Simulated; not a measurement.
**ScSi under changes of volume**

One of the cells (18.139 Å³/atom); the others are scaled copies at fixed shape and fractional positions:

```xyz
4
Lattice="1.9970 -4.9535 0.0000 1.9970 4.9535 0.0000 0.0000 0.0000 3.6674" Properties=species:S:1:pos:R:3 pbc="T T T"
Sc    1.9970   -3.5744    0.9169
Sc    1.9970    3.5744    2.7506
Si    1.9970   -0.7981    0.9169
Si    1.9970    0.7981    2.7506
```

The cell is a database's computed one.

- Program: an electronic-structure code
- Functional: PBEsol
- Potentials or basis: all-electron LAPW, scalar-relativistic
- Basis error allowed: 0.001 eV/atom
- k mesh: 7 × 7 × 7
- Occupations: fermi-dirac, width 0.05 eV
- Spin: no spin polarisation

```csv
volume (Å³/atom),energy over the lowest point (meV/atom),pressure (GPa),largest force (eV/Å)
17.051,?,?,?
17.413,0.77,1.5,0.134
17.776,0.00,-0.8,0.102
18.139,4.13,-2.8,0.074
18.502,12.67,-4.7,0.067
18.865,25.19,-6.3,0.086
19.227,41.28,-7.8,0.104
```

What does the run at 17.051 Å³/atom give?

Energy over the lowest point 6.98 meV/atom; pressure 4.0 GPa; largest force 0.171 eV/Å.

Worked out: A Birch-Murnaghan fit of order 3 (a polynomial in V^(-2/3)) to the other rows has its minimum at 17.65 Å³/atom with B0 = V·E''(V) = 109 GPa and B' = 4.0 at fixed shape and positions, which overstates the stiffness. It gives 6.92 meV/atom at 17.051 Å³/atom, against the run's 6.98, and -dE/dV = 4.0 GPa, against 4.0.

Energies are extrapolated to zero smearing.

Cost: 7 timed runs behind this (PBEsol single point; inputs of 4 atoms) took 4.6 to 5 s of wall time each (median 4.8 s), on 2 threads of AMD EPYC 9R45 (Zen 5). Launch command: `dft run input.yaml --threads 2 --pin off --max-ram 8192MiB --backend cpu --events-out ev --progress --plain --runs-dir out`. The hosts were shared, and the program was a development build.
